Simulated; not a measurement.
# CH₆Sn: one molecule under many settings, part 2 of 2

Gaussian basis; the settings change from run to run. The steps go on from the part before.

**7. BCCD(T)/ANO-RCC-VTZP**

Set apart from the defaults: atoms shaken by 0.08 Å, relativity set to scalar, correlated electrons set to outside_noble_gas.

The input, in.yaml:

```yaml
crystal:
  periodic: [false, false, false]
  atoms:
    - {symbol: C, position_ang: [1.168477, 0.275019, -0.143304]}
    - {symbol: Sn, position_ang: [-0.996880, -0.393790, -0.014786]}
    - {symbol: H, position_ang: [1.203675, 0.768067, -1.041257]}
    - {symbol: H, position_ang: [1.763922, -0.386233, 0.032812]}
    - {symbol: H, position_ang: [1.206641, 1.210557, 0.418803]}
    - {symbol: H, position_ang: [-2.165140, 0.875038, -0.360809]}
    - {symbol: H, position_ang: [-1.183298, -1.682223, -0.913211]}
    - {symbol: H, position_ang: [-1.173938, -0.797344, 1.629701]}
basis:
  gaussian: {orbitals: ANO-RCC-VTZP}
hamiltonian: {xc: {name: HF}, pseudopotentials: {relativity: scalar}}
correlation: {method: bccd_t, electrons: outside_noble_gas}
```

Launch:

```console
> dft run in.yaml --threads 2 --pin off --events-out ev --progress --plain --max-ram 32768MiB --backend cuda --devices 0, --max-vram 18GiB
```

The program printed (excerpt; [...] marks lines left out):

```text
Functional definition: HF
  name "HF"
  cite "Fock, Z. Phys. 61, 126 (1930) doi:10.1007/BF01340294"
  parent pbe
[...]
1185 factors; integrals over basis functions are off by at most 1.0e-3 eV
[...]
mean field -169119.94179902 eV, -6215.0432275002 hartree, gradient 8.2e-6 eV, S^2 0.000000; 0 other end points of the search recorded, 0 dependent functions left out
24 core orbitals not correlated: weight in the atoms' cores, before any rotation towards them, 0.997 or more for the frozen orbitals, at most 0.002 for the correlated occupied ones
reference -169119.94179902 eV, -6215.0432275002 hartree; 7, 7 occupied and 151, 151 virtual orbitals, 1185 factors
second order -8.24642807 eV of doubles, -0.00000000 eV of singles
cycle   1  -8.94522366 eV  change   -7.0e-1 eV  update   6.7e-2
[...]
cycle   9  -9.25004691 eV  change    1.2e-6 eV  update   5.4e-6
perturbative correction -0.30323737 eV, -0.0111437678 hartree
Total energy: -169129.49508330 eV, -6215.3943042219 hartree
Relativity: scalar
```

Run time: 8.5 s. Hardware: 1 × H100 (card shared with other runs) with 2 threads, shared host; peak host memory 0.83 GiB.

**8. wB97/STO-3G**

Set apart from the defaults: coordinates scaled by 1.25.

The input, in.yaml:

```yaml
crystal:
  periodic: [false, false, false]
  atoms:
    - {symbol: C, position_ang: [1.368073, 0.459238, -0.138287]}
    - {symbol: Sn, position_ang: [-1.149196, -0.411335, 0.102659]}
    - {symbol: H, position_ang: [1.625648, 0.784646, -1.436005]}
    - {symbol: H, position_ang: [2.236651, -0.513989, 0.255049]}
    - {symbol: H, position_ang: [1.555761, 1.561438, 0.640327]}
    - {symbol: H, position_ang: [-2.515042, 1.108467, -0.521815]}
    - {symbol: H, position_ang: [-1.445912, -2.145514, -1.109733]}
    - {symbol: H, position_ang: [-1.560859, -0.914327, 2.138055]}
basis:
  gaussian: {orbitals: STO-3G}
hamiltonian: {xc: {name: wB97}}
```

Launch:

```console
> dft run in.yaml --threads 2 --pin off --events-out ev --progress --plain --max-ram 32768MiB --backend cpu
```

The program printed (excerpt; [...] marks lines left out):

```text
Functional definition: wB97
  name "wB97"
  cite "Chai & Head-Gordon, J. Chem. Phys. 128, 084106 (2008) doi:10.1063/1.2834918"
  cite "Becke, J. Chem. Phys. 107, 8554 (1997) doi:10.1063/1.475007"
[...]
  # The coefficients of nought are those of the uniform gas.
[...]
      + integral(e_c_pw_opposite_spin*poly(b97_u_opposite, 1, cos1, cos2, cos3, cos4))
501 factors; integrals over basis functions are off by at most 3.8e-5 eV
146 factors; integrals over basis functions are off by at most 8.5e-6 eV
[...]
mean field -163448.31181998 eV, -6006.6146701394 hartree, gradient 2.5e-5 eV, S^2 0.000000; 0 other end points of the search recorded, 0 dependent functions left out
reference -163448.31181285 eV, -6006.6146698774 hartree; 31, 31 occupied and 7, 7 virtual orbitals, 501 factors
Total energy: -163448.31181285 eV, -6006.6146698774 hartree
```

Wall time 1.6 s (2 threads, shared host).

**9. BLYP/def2-TZVPP**

Set apart from the defaults: atoms shaken by 0.08 Å.

The input, in.yaml:

```yaml
crystal:
  periodic: [false, false, false]
  atoms:
    - {symbol: C, position_ang: [0.993528, 0.428866, -0.088518]}
    - {symbol: Sn, position_ang: [-0.888573, -0.312233, 0.088987]}
    - {symbol: H, position_ang: [1.345655, 0.608193, -1.073644]}
    - {symbol: H, position_ang: [1.819546, -0.397680, 0.265733]}
    - {symbol: H, position_ang: [1.097187, 1.212395, 0.504510]}
    - {symbol: H, position_ang: [-2.032537, 0.881090, -0.539590]}
    - {symbol: H, position_ang: [-0.994020, -1.617809, -0.764095]}
    - {symbol: H, position_ang: [-1.338058, -0.705957, 1.840509]}
basis:
  gaussian: {orbitals: def2-TZVPP}
hamiltonian: {xc: {name: BLYP}}
output: {forces: true}
```

The command is unchanged.

The program printed (excerpt; [...] marks lines left out):

```text
Functional definition: BLYP
  name "BLYP"
  cite "Becke, Phys. Rev. A 38, 3098 (1988) doi:10.1103/PhysRevA.38.3098"
  cite "Lee, Yang & Parr, Phys. Rev. B 37, 785 (1988) doi:10.1103/PhysRevB.37.785"
[...]
922 factors; their error is unknown
[...]
mean field -6962.78737420 eV, -255.8777164550 hartree, gradient 3.5e-5 eV, S^2 0.000000; 0 other end points of the search recorded, 0 dependent functions left out
[...]
reference -6962.78775735 eV, -255.8777305354 hartree; 17, 17 occupied and 148, 148 virtual orbitals, 922 factors
Total energy: -6962.78775735 eV, -255.8777305354 hartree
Atom 0 at     0.993528     0.428866    -0.088518 Å, force     3.399615    -4.931397    -0.826125 eV/Å
Atom 1 at    -0.888573    -0.312233     0.088987 Å, force    -2.419798     1.428930     2.283080 eV/Å
Atom 2 at     1.345655     0.608193    -1.073644 Å, force    -0.070180     0.533651    -1.175117 eV/Å
Atom 3 at     1.819546    -0.397680     0.265733 Å, force    -1.890379     1.668139    -0.410797 eV/Å
Atom 4 at     1.097187     1.212395     0.504510 Å, force     0.757767     3.759230     2.561837 eV/Å
Atom 5 at    -2.032537     0.881090    -0.539590 Å, force     0.225886    -0.298306     0.238431 eV/Å
Atom 6 at    -0.994020    -1.617809    -0.764095 Å, force    -0.338292    -2.484431    -1.538797 eV/Å
Atom 7 at    -1.338058    -0.705957     1.840509 Å, force     0.335381     0.324184    -1.132513 eV/Å
Dipole moment:     0.219670     0.033836    -0.070354 e Å
```

Wall time 2.3 s (2 threads, shared host).

Largest force 6.046 eV/Å, dipole 1.12 D.

**10. LC-wPBE/def2-TZVPP**

Options: finite nuclei.

The input, in.yaml:

```yaml
crystal:
  periodic: [false, false, false]
  atoms:
    - {symbol: C, position_ang: [1.094459, 0.367391, -0.110629]}
    - {symbol: Sn, position_ang: [-0.919357, -0.329068, 0.082127]}
    - {symbol: H, position_ang: [1.300518, 0.627717, -1.148804]}
    - {symbol: H, position_ang: [1.789320, -0.411191, 0.204039]}
    - {symbol: H, position_ang: [1.244608, 1.249150, 0.512261]}
    - {symbol: H, position_ang: [-2.012033, 0.886774, -0.417452]}
    - {symbol: H, position_ang: [-1.156729, -1.716411, -0.887787]}
    - {symbol: H, position_ang: [-1.248687, -0.731462, 1.710444]}
basis:
  gaussian: {orbitals: def2-TZVPP, nuclear_model: gaussian}
hamiltonian: {xc: {name: LC-wPBE}}
output: {forces: true}
```

Same command.

The program printed (excerpt; [...] marks lines left out):

```text
Functional definition: LC-wPBE
  name "LC-wPBE"
  cite "Vydrov & Scuseria, J. Chem. Phys. 125, 234109 (2006) doi:10.1063/1.2409292"
  cite "Heyd & Scuseria, J. Chem. Phys. 120, 7274 (2004) doi:10.1063/1.1668634"
  cite "Ernzerhof & Perdew, J. Chem. Phys. 109, 3313 (1998) doi:10.1063/1.476928"
  cite "Perdew, Burke & Ernzerhof, Phys. Rev. Lett. 77, 3865 (1996) doi:10.1103/PhysRevLett.77.3865"
  parent pbe
[...]
922 factors; their error is unknown
327 factors; integrals over basis functions are off by at most 2.4e-5 eV
[...]
mean field -6966.72652782 eV, -256.0224776804 hartree, gradient 1.6e-5 eV, S^2 0.000000; 0 other end points of the search recorded, 0 dependent functions left out
[...]
reference -6966.72652782 eV, -256.0224776807 hartree; 17, 17 occupied and 148, 148 virtual orbitals, 922 factors
Total energy: -6966.72652782 eV, -256.0224776807 hartree
Atom 0 at     1.094459     0.367391    -0.110629 Å, force    -0.272405    -0.094233     0.026049 eV/Å
Atom 1 at    -0.919357    -0.329068     0.082127 Å, force     0.098752     0.034157    -0.009464 eV/Å
Atom 2 at     1.300518     0.627717    -1.148804 Å, force     0.002714    -0.013189     0.074941 eV/Å
Atom 3 at     1.789320    -0.411191     0.204039 Å, force    -0.033500     0.063742    -0.024799 eV/Å
Atom 4 at     1.244608     1.249150     0.512261 Å, force     0.006733    -0.058835    -0.047826 eV/Å
Atom 5 at    -2.012033     0.886774    -0.417452 Å, force     0.126329    -0.134778     0.055674 eV/Å
Atom 6 at    -1.156729    -1.716411    -0.887787 Å, force     0.030507     0.156799     0.108164 eV/Å
Atom 7 at    -1.248687    -0.731462     1.710444 Å, force     0.040870     0.046337    -0.182739 eV/Å
Dipole moment:     0.140199     0.048491    -0.013419 e Å
```

It took 3.2 s on 2 threads, shared host.

Largest force 0.289 eV/Å, dipole 0.72 D.

**11. The runs in one table**

| level | charge | multiplicity | geometry | functions | energy (eV) | time |
| --- | --- | --- | --- | --- | --- | --- |
| PBE-QIDH/ANO-RCC-VTZP | 0 | 1 | relaxed | 182 | -169180.321 | 14 s |
| HSE06/STO-3G | 0 | 1 | relaxed | 38 | -163438.820 | 1.1 s |
| r2SCAN50/def2-TZVPP | 0 | 3 | shaken | 165 | -6958.503 | 21 s |
| LC-wPBE/def2-TZVPP | 0 | 1 | relaxed | 165 | -6966.728 | 1.9 s |
| wB97/def2-TZVPD | 0 | 3 | relaxed | 147 | -6959.905 | 40 s |
| BCCD(T)/ANO-RCC-VTZP | 0 | 1 | shaken | 182 | -169129.495 | 8.5 s |
| wB97/STO-3G | 0 | 1 | scaled | 38 | -163448.312 | 1.6 s |
| BLYP/def2-TZVPP | 0 | 1 | shaken | 165 | -6962.788 | 2.3 s |
| LC-wPBE/def2-TZVPP | 0 | 1 | relaxed | 165 | -6966.727 | 3.2 s |

**12. What came out**

This closing draws on all 2 parts.

| quantity | value |
| --- | --- |
| runs | 9 |
| quickest | HSE06/STO-3G, 1.1 s |
| slowest | wB97/def2-TZVPD, 40 s |
| spread of total energies, same state and geometry | 162213.6 eV |
| dipole, same state and geometry | 0.08 to 0.72 D |

**Reading.** Run time spans a factor of 37, from HSE06/STO-3G to wB97/def2-TZVPD. The jobs differ in tasks and options as well as level. The totals spread over 162214 eV; they can't be compared across methods or bases. Some of these runs are scalar-relativistic and others not, which shifts the totals of all-electron atoms past neon by eV; core potentials, where a basis has them, take the core out of the total altogether. At the PBE0-D4/def2-TZVP geometry and in the same state, runs without warnings or point charges leave forces up to 1.39 eV/Å (HSE06/STO-3G), against 6.0 eV/Å where the atoms were moved.

Hardware used for the timed runs behind this: 2 threads (processor not recorded), plus one NVIDIA H100 GPU for one of the runs. Some GPUs were shared with other jobs. The program was a development build.
